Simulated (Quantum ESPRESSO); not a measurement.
Crystal: CuNiO2.

```
CELL_PARAMETERS angstrom
2.74639 -1.43237 0.00000
2.74639 1.43237 0.00000
-2.72488 0.00000 5.00280
ATOMIC_POSITIONS crystal
Cu 0.00000 0.00000 0.00000
Ni 0.00000 0.00000 0.50000
O 0.42908 0.42908 0.73130
O 0.57092 0.57092 0.26870
```

The cell comes from a database or a generator and needn't be the stable form of this composition.

Base run:

```yaml
Program: Quantum ESPRESSO 7.5
Functional: PBEsol
Potentials_or_basis: GBRV 1.5 PBEsol
Cutoff: 762 eV
Density_cutoff: 6095 eV
k_mesh: 11 × 11 × 6
Occupations: fermi-dirac, width 0.05 eV
Spin: collinear spin, ferromagnetic start
Starting_moments: "[0.6, 1.0, 0.0, 0.0] μB"
```

Its results: band gap on the k mesh none (metal or under the smearing width); pressure -10.7 GPa; net moment 1.02 μB per cell; site moments Cu -0.31; Ni +1.19; O +0.05 μB; largest force 0.543 eV/Å.

**Question.** The run is repeated on the same cell with these changes: functional from PBEsol to LDA; potentials or basis from GBRV 1.5 PBEsol to GBRV 1.5 LDA. What comes out?

**Answer.** Band gap on the k mesh none (metal or under the smearing width); pressure -18.0 GPa; net moment 0.99 μB per cell; site moments Cu -0.22; Ni +1.05; O +0.06 μB; largest force 0.666 eV/Å.

Caveats: semilocal functionals often make such compounds metallic where correlation or magnetic order opens a gap, which also shifts bond lengths; so large a pressure means that the cell lies far from this level's equilibrium, or that cutoff or potentials fall short (some runs).

Not every run made on this cell is shown here.

Wall times with 4 atoms in the input: PBEsol single point, 8.3 min; LDA band structure, 9.7 min. They ran on 2 MPI ranks of Arm Neoverse V2. Each time covers all that its run computed. The hosts were shared, so the times are rough.
